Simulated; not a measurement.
# CaZn2: one candidate structure, part 2 of 2

Where does CaZn2 go from the start given, structure listed in a database for this formula (Imma, No. 74)?

DFT PBE, scalar-relativistic, plane waves, PAW. The steps go on from the part before.

### Step 3. Relaxing cell and atoms

input.yaml

```yaml
crystal:
  lattice:
    - [-2.2746258593, 3.6715116929, 3.7153662591]
    - [2.2746258593, -3.6715116929, 3.7153662591]
    - [2.2746258593, 3.6715116929, -3.7153662591]
  atoms:
    - { symbol: Ca, position: [0.19731628, 0.44731628, 0.75] }
    - { symbol: Ca, position: [0.80268372, 0.55268372, 0.25] }
    - { symbol: Zn, position: [0.77233184, 0.83651414, 0.9358177] }
    - { symbol: Zn, position: [0.22766816, 0.16348586, 0.0641823] }
    - { symbol: Zn, position: [0.40069644, 0.83651414, 0.5641823] }
    - { symbol: Zn, position: [0.59930356, 0.16348586, 0.4358177] }
basis:
  ecutwfc: 420
kpoints:
  mp_grid: { grid: [10, 10, 10] }
hamiltonian:
  xc: pbe
scf:
  occupations: { method: gaussian, width: 0.1 }
output:
  forces: true
  stress: true
  eigenvalues: true
relax:
  adjacent_minimum: "off"
  f_tol: 0.01
  max_steps: 80
  cell: { stress_tol: 0.05 }
```

Command:

```sh
$ dft run input.yaml --threads 1 --pin off --max-ram 2560MiB --backend cpu --events-out ev --progress --plain --runs-dir out
```

Log:

```text
Warning: RAYON_NUM_THREADS=1 ignored (pool sized by the plan → 1); use --threads N
Engine: dft, x86_64-unknown-linux-gnu
Pseudopotentials: kind: paw
Pseudopotential: Ca, paw, valence charge 10, recommended cutoff 420 eV (normal), Ca.paw
Pseudopotential: Zn, paw, valence charge 12, recommended cutoff 420 eV (normal), Zn.paw
Functional definition: PBE
  parameter kappa = 0.804
  parameter beta = 0.06672455060314922
  exchange = pbe_x(kappa = kappa, mu = beta*pi^2/3)
  correlation = pbe_c(beta = beta)
Crystal: 6 atoms, lattice volume = 124.113 Å³
Basis set: ecut = 420 eV, 2455 PW (Γ), exchange–correlation on 80×80×80 points (8 copies of the dense FFT grid, shifted against one another)
Bands: 41, of which v1, the nominal top of the filled ones, is band 34 counted from 1 (33 counted from 0)
Symmetry: 8 space group operations
Space group: Imma (ITA 74), of the structure as read, at distance tolerance 5.0e-5 Å
k-points: 171 of 1000
Non-local potential: Ca, projectors of the file, l = 0: 3, l = 1: 2, l = 2: 2
Non-local potential: Zn, projectors of the file, l = 0: 2, l = 1: 2, l = 2: 3, l = 3: 1
PAW form: soft (Blöchl's): semilocal exchange-correlation on the pseudo side does not see the compensation charge
PAW one-centre angular grid: Ca, 110 points (default); XC on 64 Gauss nodes
PAW one-centre angular grid: Zn, 590 points (default); XC on 64 Gauss nodes
Initial density: superposition of atomic densities (neutral atoms: chi_scale 0, normalization atom), corrected by the library's trained network
Initial wavefunctions: pseudopotential atomic-orbital guess
Functional: x = pbe(κ = 0.804, μ = 0.2195149727645171), c = pbe(β = 0.06672455060314922)
SCF iter   1: F=—  HF=-16911.651640 eV  |F-HF|=—  |Δ(HF+E_count)|=         —  Δρ=1.01e-3  dr2=2.16e-3  ethr=1.77e-3  ⟨swp⟩=9.4  Hψ=32229  notcnv=0
preconditioner: auto → Kerker (q_TF=auto, 2.468 Å⁻¹)  [metal: Δε(μ)=0.007 eV  Ē_g=11.308 eV  σ=0.100 eV  W_gap=0.04  n_scr=36 (ndim 8)  ℏωp=26.7 eV  f_vac=0.000  D(μ)=3.21/eV (n_scr^D=16)]
SCF iter   2: F=—  HF=-16911.653101 eV  |F-HF|=—  |Δ(HF+E_count)|=   1.46e-3  Δρ=6.90e-4  dr2=1.14e-3  ethr=3.17e-6  ⟨swp⟩=2.8  Hψ=13312  notcnv=0
SCF iter   3: F=—  HF=-16911.653190 eV  |F-HF|=—  |Δ(HF+E_count)|=   8.92e-5  Δρ=7.53e-4  dr2=4.26e-4  ethr=1.67e-6  ⟨swp⟩=2.0  Hψ=11187  notcnv=0
SCF iter   4: F=—  HF=-16911.652965 eV  |F-HF|=—  |Δ(HF+E_count)|=   2.25e-4  Δρ=1.37e-4  dr2=2.16e-5  ethr=6.26e-7  ⟨swp⟩=2.0  Hψ=11016  notcnv=0
SCF iter   5: F=—  HF=-16911.652972 eV  |F-HF|=—  |Δ(HF+E_count)|=   7.28e-6  Δρ=5.51e-5  dr2=3.43e-6  ethr=3.17e-8  ⟨swp⟩=3.0  Hψ=11756  notcnv=0
SCF iter   6: F=—  HF=-16911.652973 eV  |F-HF|=—  |Δ(HF+E_count)|=   1.06e-6  Δρ=1.03e-5  dr2=1.48e-7  ethr=5.04e-9  ⟨swp⟩=2.5  Hψ=10995  notcnv=0
SCF iter   7: F=-16911.652973 eV  HF=-16911.652973 eV  |F-HF|=2.32e-8  |Δ(HF+E_count)|=   6.34e-8  Δρ=5.64e-6  dr2=2.77e-8  ethr=1.47e-10  ⟨swp⟩=8.3  Hψ=29803  notcnv=0
SCF 1 converged in 7 iterations: F = -16911.652973 eV  dr2 = 2.77e-8
relax step   1: F+E_penalty+E_count = -16911.65297324 eV  Δ(F+E_penalty+E_count) = +0.000e0 eV  max|allowed force component| = 4.349e-2 eV/Å  Δτ_max = 0.0000 Å  P = +1.386 GPa  Ω = 124.113 Å³  (7 SCF iters, dr2 threshold 1.00e-7 eV, accepted)
Crystal: 6 atoms, lattice volume = 127.095 Å³
Basis set: ecut = 420 eV, 2515 PW (Γ), exchange–correlation on 80×80×80 points (8 copies of the dense FFT grid, shifted against one another)
Initial density: handed on by an earlier stage of this run
Initial wavefunctions: those handed on with the density
iter 1 solved again at ethr=2.13e-5 eV; its pass at ethr=3.10e-3 eV (dr2=1.45e-2 eV) is discarded
SCF iter   1: F=—  HF=-16911.673965 eV  |F-HF|=—  |Δ(HF+E_count)|=         —  Δρ=2.96e-3  dr2=1.41e-2  ethr=2.13e-5  ⟨swp⟩=1.0  Hψ=35986  notcnv=0
preconditioner: auto → Kerker (q_TF=auto, 2.458 Å⁻¹)  [metal: Δε(μ)=0.005 eV  Ē_g=11.323 eV  σ=0.100 eV  W_gap=0.03  n_scr=36 (ndim 8)  ℏωp=26.4 eV  f_vac=0.000  D(μ)=3.13/eV (n_scr^D=16)]
SCF iter   2: F=—  HF=-16911.671075 eV  |F-HF|=—  |Δ(HF+E_count)|=   2.89e-3  Δρ=9.13e-4  dr2=2.49e-3  ethr=2.07e-5  ⟨swp⟩=2.0  Hψ=11106  notcnv=0
SCF iter   3: F=—  HF=-16911.670222 eV  |F-HF|=—  |Δ(HF+E_count)|=   8.53e-4  Δρ=7.77e-4  dr2=1.66e-3  ethr=3.66e-6  ⟨swp⟩=2.0  Hψ=10741  notcnv=0
SCF iter   4: F=—  HF=-16911.669766 eV  |F-HF|=—  |Δ(HF+E_count)|=   4.56e-4  Δρ=2.65e-4  dr2=6.50e-5  ethr=2.44e-6  ⟨swp⟩=2.2  Hψ=11428  notcnv=0
SCF iter   5: F=—  HF=-16911.669782 eV  |F-HF|=—  |Δ(HF+E_count)|=   1.59e-5  Δρ=4.28e-5  dr2=5.04e-6  ethr=9.56e-8  ⟨swp⟩=2.0  Hψ=11471  notcnv=0
SCF iter   6: F=-16911.669781 eV  HF=-16911.669781 eV  |F-HF|=6.80e-8  |Δ(HF+E_count)|=   8.25e-7  Δρ=1.77e-5  dr2=2.55e-7  ethr=8.82e-10  ⟨swp⟩=5.5  Hψ=35957  notcnv=0
SCF 2 converged in 6 iterations: F = -16911.669781 eV  dr2 = 2.55e-7
relax step   2: F+E_penalty+E_count = -16911.66978086 eV  Δ(F+E_penalty+E_count) = -1.681e-2 eV  max|allowed force component| = 2.438e-2 eV/Å  Δτ_max = 0.0109 Å  P = +0.229 GPa  Ω = 127.095 Å³  energy of the carried Pulay correction = -7.540e-4 eV  (6 SCF iters, dr2 threshold 6.00e-7 eV, accepted)
Crystal: 6 atoms, lattice volume = 127.805 Å³
Basis set: ecut = 420 eV, 2531 PW (Γ), exchange–correlation on 80×80×80 points (8 copies of the dense FFT grid, shifted against one another)
iter 1 solved again at ethr=2.99e-6 eV; its pass at ethr=3.10e-3 eV (dr2=2.04e-3 eV) is discarded
SCF iter   1: F=—  HF=-16911.671964 eV  |F-HF|=—  |Δ(HF+E_count)|=         —  Δρ=1.08e-3  dr2=2.24e-3  ethr=2.99e-6  ⟨swp⟩=2.6  Hψ=36604  notcnv=0
preconditioner: auto → Kerker (q_TF=auto, 2.456 Å⁻¹)  [metal: Δε(μ)=0.008 eV  Ē_g=11.264 eV  σ=0.100 eV  W_gap=0.05  n_scr=36 (ndim 8)  ℏωp=26.3 eV  f_vac=0.000  D(μ)=3.13/eV (n_scr^D=16)]
SCF iter   2: F=—  HF=-16911.671542 eV  |F-HF|=—  |Δ(HF+E_count)|=   4.23e-4  Δρ=4.98e-4  dr2=6.34e-4  ethr=2.99e-6  ⟨swp⟩=2.5  Hψ=11365  notcnv=0
SCF iter   3: F=—  HF=-16911.671426 eV  |F-HF|=—  |Δ(HF+E_count)|=   1.16e-4  Δρ=3.73e-4  dr2=2.16e-4  ethr=9.32e-7  ⟨swp⟩=2.0  Hψ=11415  notcnv=0
SCF iter   4: F=—  HF=-16911.671367 eV  |F-HF|=—  |Δ(HF+E_count)|=   5.86e-5  Δρ=9.58e-5  dr2=1.10e-5  ethr=3.17e-7  ⟨swp⟩=2.0  Hψ=11456  notcnv=0
SCF iter   5: F=—  HF=-16911.671368 eV  |F-HF|=—  |Δ(HF+E_count)|=   8.85e-7  Δρ=2.06e-5  dr2=7.87e-7  ethr=1.61e-8  ⟨swp⟩=2.9  Hψ=12656  notcnv=0
SCF iter   6: F=-16911.671368 eV  HF=-16911.671368 eV  |F-HF|=1.17e-8  |Δ(HF+E_count)|=   1.00e-7  Δρ=6.76e-6  dr2=6.49e-8  ethr=6.30e-10  ⟨swp⟩=6.2  Hψ=29953  notcnv=0
SCF 3 converged in 6 iterations: F = -16911.671368 eV  dr2 = 6.49e-8
relax step   3: F+E_penalty+E_count = -16911.67136770 eV  Δ(F+E_penalty+E_count) = -1.587e-3 eV  max|allowed force component| = 1.038e-2 eV/Å  Δτ_max = 0.0102 Å  P = -0.007 GPa  Ω = 127.805 Å³  energy of the carried Pulay correction = -9.312e-4 eV  (6 SCF iters, dr2 threshold 4.28e-7 eV, accepted)
Crystal: 6 atoms, lattice volume = 127.791 Å³
Basis set: ecut = 420 eV, 2527 PW (Γ), exchange–correlation on 80×80×80 points (8 copies of the dense FFT grid, shifted against one another)
iter 1 solved again at ethr=3.52e-7 eV; its pass at ethr=3.10e-3 eV (dr2=2.40e-4 eV) is discarded
SCF iter   1: F=—  HF=-16911.671629 eV  |F-HF|=—  |Δ(HF+E_count)|=         —  Δρ=4.70e-4  dr2=2.36e-4  ethr=3.52e-7  ⟨swp⟩=3.2  Hψ=37277  notcnv=0
preconditioner: auto → Kerker (q_TF=auto, 2.456 Å⁻¹)  [metal: Δε(μ)=0.009 eV  Ē_g=11.250 eV  σ=0.100 eV  W_gap=0.05  n_scr=36 (ndim 8)  ℏωp=26.3 eV  f_vac=0.000  D(μ)=3.20/eV (n_scr^D=16)]
SCF iter   2: F=—  HF=-16911.671569 eV  |F-HF|=—  |Δ(HF+E_count)|=   5.93e-5  Δρ=2.54e-4  dr2=7.36e-5  ethr=3.47e-7  ⟨swp⟩=1.8  Hψ=10293  notcnv=0
SCF iter   3: F=—  HF=-16911.671558 eV  |F-HF|=—  |Δ(HF+E_count)|=   1.18e-5  Δρ=5.06e-5  dr2=3.78e-6  ethr=1.08e-7  ⟨swp⟩=2.0  Hψ=11439  notcnv=0
SCF iter   4: F=—  HF=-16911.671558 eV  |F-HF|=—  |Δ(HF+E_count)|=   6.55e-7  Δρ=4.95e-5  dr2=2.20e-6  ethr=5.56e-9  ⟨swp⟩=2.0  Hψ=11459  notcnv=0
SCF iter   5: F=—  HF=-16911.671557 eV  |F-HF|=—  |Δ(HF+E_count)|=   8.86e-7  Δρ=9.28e-6  dr2=1.98e-7  ethr=3.23e-9  ⟨swp⟩=2.0  Hψ=11191  notcnv=0
SCF iter   6: F=-16911.671557 eV  HF=-16911.671557 eV  |F-HF|=5.32e-9  |Δ(HF+E_count)|=   3.72e-9  Δρ=2.51e-6  dr2=1.45e-8  ethr=3.38e-11  ⟨swp⟩=3.1  Hψ=31405  notcnv=0
SCF 4 converged in 6 iterations: F = -16911.671557 eV  dr2 = 1.45e-8
relax step   4: F+E_penalty+E_count = -16911.67155744 eV  Δ(F+E_penalty+E_count) = -1.897e-4 eV  max|allowed force component| = 4.896e-3 eV/Å  Δτ_max = 0.0074 Å  P = +0.019 GPa  Ω = 127.791 Å³  energy of the carried Pulay correction = -9.275e-4 eV  (6 SCF iters, dr2 threshold 2.30e-8 eV, accepted)
Crystal: 6 atoms, lattice volume = 127.828 Å³
iter 1 solved again at ethr=1.66e-8 eV; its pass at ethr=3.10e-3 eV (dr2=1.13e-5 eV) is discarded
SCF iter   1: F=—  HF=-16911.671625 eV  |F-HF|=—  |Δ(HF+E_count)|=         —  Δρ=8.64e-5  dr2=8.62e-6  ethr=1.66e-8  ⟨swp⟩=3.0  Hψ=39645  notcnv=0
preconditioner: auto → Kerker (q_TF=auto, 2.456 Å⁻¹)  [metal: Δε(μ)=0.008 eV  Ē_g=11.251 eV  σ=0.100 eV  W_gap=0.05  n_scr=36 (ndim 8)  ℏωp=26.3 eV  f_vac=0.000  D(μ)=3.17/eV (n_scr^D=16)]
SCF iter   2: F=—  HF=-16911.671628 eV  |F-HF|=—  |Δ(HF+E_count)|=   2.71e-6  Δρ=4.43e-5  dr2=2.81e-6  ethr=1.27e-8  ⟨swp⟩=2.8  Hψ=11600  notcnv=0
SCF iter   3: F=—  HF=-16911.671627 eV  |F-HF|=—  |Δ(HF+E_count)|=   4.13e-7  Δρ=2.95e-5  dr2=1.25e-6  ethr=4.13e-9  ⟨swp⟩=2.0  Hψ=11010  notcnv=0
SCF iter   4: F=—  HF=-16911.671627 eV  |F-HF|=—  |Δ(HF+E_count)|=   3.65e-7  Δρ=8.54e-6  dr2=1.53e-7  ethr=1.84e-9  ⟨swp⟩=2.0  Hψ=11450  notcnv=0
SCF iter   5: F=-16911.671627 eV  HF=-16911.671627 eV  |F-HF|=1.84e-9  |Δ(HF+E_count)|=   2.12e-8  Δρ=1.51e-6  dr2=5.53e-9  ethr=4.07e-11  ⟨swp⟩=3.0  Hψ=30540  notcnv=0
SCF 5 converged in 5 iterations: F = -16911.671627 eV  dr2 = 5.53e-9
relax step   5: F+E_penalty+E_count = -16911.67162688 eV  Δ(F+E_penalty+E_count) = -6.944e-5 eV  max|allowed force component| = 3.463e-4 eV/Å  Δτ_max = 0.0011 Å  P = -0.000 GPa  Ω = 127.828 Å³  energy of the carried Pulay correction = -9.367e-4 eV  (5 SCF iters, dr2 threshold 2.77e-8 eV, accepted)
Initial wavefunctions: pseudopotential atomic-orbital guess (no wavefunctions were taken with the density)
iter 1 solved again at ethr=4.36e-8 eV; its pass at ethr=3.10e-3 eV (dr2=2.96e-5 eV) is discarded
SCF iter   1: F=—  HF=-16911.671351 eV  |F-HF|=—  |Δ(HF+E_count)|=         —  Δρ=3.66e-4  dr2=4.02e-6  ethr=4.36e-8  ⟨swp⟩=3.0  Hψ=51808  notcnv=0
preconditioner: auto → Kerker (q_TF=auto, 2.456 Å⁻¹)  [metal: Δε(μ)=0.008 eV  Ē_g=11.250 eV  σ=0.100 eV  W_gap=0.05  n_scr=36 (ndim 8)  ℏωp=26.3 eV  f_vac=0.000  D(μ)=3.17/eV (n_scr^D=16)]
SCF iter   2: F=—  HF=-16911.672245 eV  |F-HF|=—  |Δ(HF+E_count)|=   8.94e-4  Δρ=1.94e-4  dr2=3.17e-6  ethr=5.92e-9  ⟨swp⟩=2.0  Hψ=11394  notcnv=0
SCF iter   3: F=—  HF=-16911.672504 eV  |F-HF|=—  |Δ(HF+E_count)|=   2.58e-4  Δρ=7.28e-5  dr2=1.64e-7  ethr=4.65e-9  ⟨swp⟩=2.0  Hψ=10528  notcnv=0
SCF iter   4: F=—  HF=-16911.672550 eV  |F-HF|=—  |Δ(HF+E_count)|=   4.65e-5  Δρ=4.18e-6  dr2=4.60e-9  ethr=2.41e-10  ⟨swp⟩=2.0  Hψ=11463  notcnv=0
SCF iter   5: F=—  HF=-16911.672550 eV  |F-HF|=—  |Δ(HF+E_count)|=   1.17e-7  Δρ=1.65e-6  dr2=8.41e-10  ethr=6.77e-12  ⟨swp⟩=2.0  Hψ=11470  notcnv=0
SCF iter   6: F=-16911.672550 eV  HF=-16911.672550 eV  |F-HF|=1.82e-10  |Δ(HF+E_count)|=   9.07e-9  Δρ=1.99e-7  dr2=2.63e-11  ethr=1.00e-12  ⟨swp⟩=4.0  Hψ=30437  notcnv=0
SCF 6 converged in 6 iterations: F = -16911.672550 eV  dr2 = 2.63e-11
relax step   6: F+E_penalty+E_count = -16911.67255025 eV  Δ(F+E_penalty+E_count) = -9.234e-4 eV  max|allowed force component| = 3.156e-4 eV/Å  Δτ_max = 0.0000 Å  P = -0.001 GPa  Ω = 127.828 Å³  stress off target by 5.15e-3 GPa  SCF on the basis re-selected at this cell (its energy is not comparable with the rows above)  (6 SCF iters)
basis re-selected at this cell: Δ(F+E_penalty+E_count) = -9.234e-4 eV, ΔP = -0.000 GPa vs the last step (what re-selecting the basis moved, of the pressure what is left beyond the Pulay correction that the steps carried, after the strain that the cell walked since its last selection, with what the two solves' SCF thresholds leave and, on support functions, any second-order correction that the steps lacked; it is no measure of the basis error at this ecutwfc). This SCF's stress stands 5.15e-3 GPa from its target on what of the cell is left free (relax.cell.stress_tol is 5.00e-2 GPa) and its largest allowed force component is 3.16e-4 eV/Å (relax.f_tol is 1.00e-2 eV/Å): within both
SCF converged after 6 iterations
Free energy (F): -16911.672550 eV
Harris-Foulkes:  -16911.672550 eV  (|F-HF|=1.82e-10)
Internal energy: -16911.656701 eV  (E = F + TS)
E sigma→0 (E₀):  -16911.664626 eV
Entropy (-TS):   -0.015849 eV (-2.642 meV/atom)
Fermi energy:    8.328560 eV
--- Per-component energies (eV) ---
  E_band       = -179.762567
  E_kinetic    = 1079.216219
  E_local      = -8535.221238  (includes V_loc(G=0)·N_el)
  E_nonlocal   = 2563.147202
  E_hartree    = 3476.140748
  E_xc         = -825.469022
  E_vxc        = -552.695210  (∫ρ·V_xc dr)
  E_paw        = -9010.125275  (= ΣΔE_a)
  E_vpaw       = -1686.489858  (= ΣTr[D̂ρ^β])
  E_aug_tail   = -0.001429  (compensation charges beyond the density's cutoff)
  E_ewald      = -5659.343906
  E_smearing   = -0.015849  (= −TS)
  E_closure    = -0.000000  (closes the sum)
  Σ components = -16911.672550   (vs F -16911.672550, Δ=0.00e0)
--- Forces (eV/Å), atoms counted from 1 ---
  atom   1  Ca     0.00000000     0.00000000     0.00031561
  atom   2  Ca     0.00000000     0.00000000    -0.00031561
  atom   3  Zn     0.00000000    -0.00014046    -0.00015628
  atom   4  Zn     0.00000000     0.00014046     0.00015628
  atom   5  Zn     0.00000000     0.00014046    -0.00015628
  atom   6  Zn     0.00000000    -0.00014046     0.00015628
  max |Σ_I F_I| component: 5.42e-20 eV/Å
--- Stress (GPa, compression-positive) ---
        0.003535       0.000000       0.000000
        0.000000      -0.000643       0.000000
        0.000000       0.000000      -0.005147
  P = ⅓ Tr σ = -0.0008 GPa (-0.008 kbar)
--- Band table (eV; the first three rows and the last of 171) ---
  k-point 0: bands = ["-32.8072", "-32.7919", "-13.8821", "-13.8753", "-13.8244", "-13.8236", "-13.8056", "-13.7716", "0.5965", "1.0184", "1.0271", "1.0396", "1.0742", "1.1051", "1.1262", "1.1487", "1.1987", "1.2800", "1.2945", "1.3405", "1.3464", "1.3622", "1.3778", "1.4444", "1.4887", "1.5781", "1.6577", "1.6855", "1.7188", "4.6729", "5.9959", "7.2812", "7.4709", "8.2884", "8.4475", "9.1422", "10.0760", "10.3012", "11.0125", "11.5673", "11.8343"]
  k-point 1: bands = ["-32.8068", "-32.7922", "-13.8818", "-13.8730", "-13.8332", "-13.8168", "-13.8071", "-13.7740", "0.6774", "0.9976", "1.0265", "1.0337", "1.0991", "1.1147", "1.1252", "1.1336", "1.1808", "1.2819", "1.2972", "1.3086", "1.3544", "1.3888", "1.4149", "1.4576", "1.4909", "1.5608", "1.6565", "1.7106", "1.7142", "4.6690", "5.7886", "7.4284", "7.4643", "8.0433", "8.3180", "8.9954", "10.0520", "10.5993", "11.0850", "11.4817", "11.9497"]
  k-point 2: bands = ["-32.8056", "-32.7931", "-13.8807", "-13.8670", "-13.8428", "-13.8123", "-13.8107", "-13.7808", "0.8512", "0.9582", "1.0124", "1.0674", "1.0999", "1.1012", "1.1203", "1.1447", "1.1909", "1.2826", "1.2878", "1.3133", "1.3546", "1.4546", "1.4724", "1.4915", "1.4964", "1.5412", "1.6645", "1.7014", "1.7544", "4.6906", "5.3226", "6.9732", "7.7364", "7.8093", "8.3514", "8.6175", "9.9514", "10.4925", "11.1299", "11.8442", "12.2036"]
  k-point 170: bands = ["-32.8001", "-32.7988", "-13.8952", "-13.8921", "-13.8371", "-13.8170", "-13.7922", "-13.7601", "0.9419", "0.9902", "0.9949", "1.0154", "1.0861", "1.1223", "1.1689", "1.1961", "1.1980", "1.2268", "1.3442", "1.3545", "1.3935", "1.3994", "1.4399", "1.5260", "1.5500", "1.6294", "1.6600", "1.6842", "2.7734", "3.3085", "3.8468", "5.5839", "7.9543", "8.7501", "10.5508", "10.6260", "10.8936", "10.9760", "11.3778", "11.4845", "11.6182"]
--- Relaxed structure (5 steps of the walk, 5 accepted, 1 SCFs on fresh bases) ---
  F+E_penalty+E_count = -16911.67255025 eV   max|allowed force component| = 3.156e-4 eV/Å   (the final SCF, on the basis selected at the relaxed cell)
  cell:  # Å, volume = 127.8276 Å³
    - [-2.292725562472153, 3.6803621968821454, 3.78723215944514]
    - [2.292725562472153, -3.6803621968821454, 3.78723215944514]
    - [2.292725562472153, 3.6803621968821454, -3.78723215944514]
  atoms:
    - { symbol: Ca, position: [0.20045158651162642, 0.4504515865116263, 0.7499999999999999] }
    - { symbol: Ca, position: [0.7995484134883734, 0.5495484134883734, 0.25] }
    - { symbol: Zn, position: [0.7751034118742679, 0.835700862311505, 0.9394025495627629] }
    - { symbol: Zn, position: [0.22489658812573182, 0.16429913768849486, 0.060597450437236966] }
    - { symbol: Zn, position: [0.39629831274874194, 0.835700862311505, 0.560597450437237] }
    - { symbol: Zn, position: [0.6037016872512577, 0.16429913768849483, 0.4394025495627629] }
```

It took 5.1 min on 1 thread of Intel Xeon Platinum 8375C at 2.90GHz (Ice Lake), shared host; peak memory 0.91 GiB.

The steps of the relaxation:

| step | E - E(step 1) (eV/cell) | largest force component (eV/Å) | pressure (GPa) | volume (Å³) |
| --- | --- | --- | --- | --- |
| 1 | 0.0000 | 0.0435 | 1.39 | 124.11 |
| 2 | -0.0168 | 0.0244 | 0.23 | 127.09 |
| 3 | -0.0184 | 0.0104 | -0.01 | 127.81 |
| 4 | -0.0186 | 0.0049 | 0.02 | 127.79 |
| 5 | -0.0187 | 0.0003 | 0.00 | 127.83 |
| 6 | -0.0196 | 0.0003 | 0.00 | 127.83 |

Step 1 is the start. Step 6 repeats the geometry before it on a plane-wave basis chosen anew for that cell, so its energy need not be comparable with the rows above.

Lengths and angles in the start's conventional setting:

|  | before | after | change |
| --- | --- | --- | --- |
| a (Å) | 4.549 | 4.585 | +0.8 % |
| b (Å) | 7.343 | 7.361 | +0.2 % |
| c (Å) | 7.431 | 7.574 | +1.9 % |
| volume (Å³/atom) | 20.69 | 21.30 | +3.0 % |
| shortest distance (Å) | 2.606 | 2.635 | +1.1 % |
| space group (0.01 Å) | Imma | Imma | same |

The run keeps the 8 symmetry operations of the start, so it could not have lowered the symmetry.

### Step 4. Results

The summary covers parts 1 to 2. Changes of volume or cell count from the first structure of part 1.

Formation energies count from the elements, computed with the same settings in runs not shown here.

| quantity | value |
| --- | --- |
| cell (conventional) | a = 4.585 Å, b = 7.361 Å, c = 7.574 Å, α = 90.00°, β = 90.00°, γ = 90.00° |
| space group | Imma (No. 74) |
| volume | 21.30 Å³/atom |
| gap on the mesh | none (metal) |
| formation energy from the elements | -0.304 eV/atom |

**Reading.** The space group stayed Imma, and from the first guess the volume went from 20.69 to 21.30 Å³/atom. With -0.30 eV/atom it lies under the elements, which doesn't yet make it stable against other compounds of them.
